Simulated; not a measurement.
Input:

```yaml
crystal:
  lattice:
    - [5.8034, 0.0, 0.0]
    - [-2.9017, 5.025892, 0.0]
    - [0.0, 0.0, 16.25085]
  atoms:
    - { symbol: W, position: [0.0, 0.0, 0.06153524] }
    - { symbol: C, position: [0.33333333, 0.16666666, 0.14872761] }
    - { symbol: W, position: [0.0, 0.0, 0.23591997] }
    - { symbol: C, position: [0.33333333, 0.16666666, 0.32311233] }
    - { symbol: W, position: [-1.0e-08, 0.49999998, 0.06153524] }
    - { symbol: C, position: [0.33333332, 0.66666664, 0.14872761] }
    - { symbol: W, position: [-1.0e-08, 0.49999998, 0.23591997] }
    - { symbol: C, position: [0.33333332, 0.66666664, 0.32311233] }
    - { symbol: W, position: [0.5, 0.0, 0.06153524] }
    - { symbol: C, position: [0.83333333, 0.16666666, 0.14872761] }
    - { symbol: W, position: [0.5, 0.0, 0.23591997] }
    - { symbol: C, position: [0.83333333, 0.16666666, 0.32311233] }
    - { symbol: W, position: [0.49999999, 0.49999998, 0.06153524] }
    - { symbol: C, position: [0.83333332, 0.66666664, 0.14872761] }
    - { symbol: W, position: [0.49999999, 0.49999998, 0.23591997] }
    - { symbol: C, position: [0.83333332, 0.66666664, 0.32311233] }
    - { symbol: Si, position: [0.5, 0.0, 0.40741561] }
    - { symbol: H, position: [0.0, 0.0, 0.35757207] }
    - { symbol: H, position: [0.57743546, 0.23577313, 0.47547359] }
basis:
  ecutwfc: 420.0
kpoints:
  mp_grid: { grid: [5, 5, 1] }
hamiltonian:
  xc: pbesol
  pseudopotentials: { kind: paw, paw: { folder: soft_1 } }
scf:
  occupations: { method: gaussian, width: 0.1 }
  lower_state_search: "off"
relax:
  f_tol: 0.03
  max_steps: 60
  adjacent_minimum: "off"
  constraints: [{ sites: [0, 4, 8, 12] }]
```

Command:

```bash
$ dft run input.yaml --threads 4 --pin off --max-ram 10240MiB --backend cpu --events-out ev --progress --plain --runs-dir out
```

Hardware: 4 threads of Arm Neoverse V2, on a shared host.

Problem. Roughly how long does this run take, and how much memory?

Solution. 3.4 min, with a peak of 1.4 GiB, for 21 ionic steps.
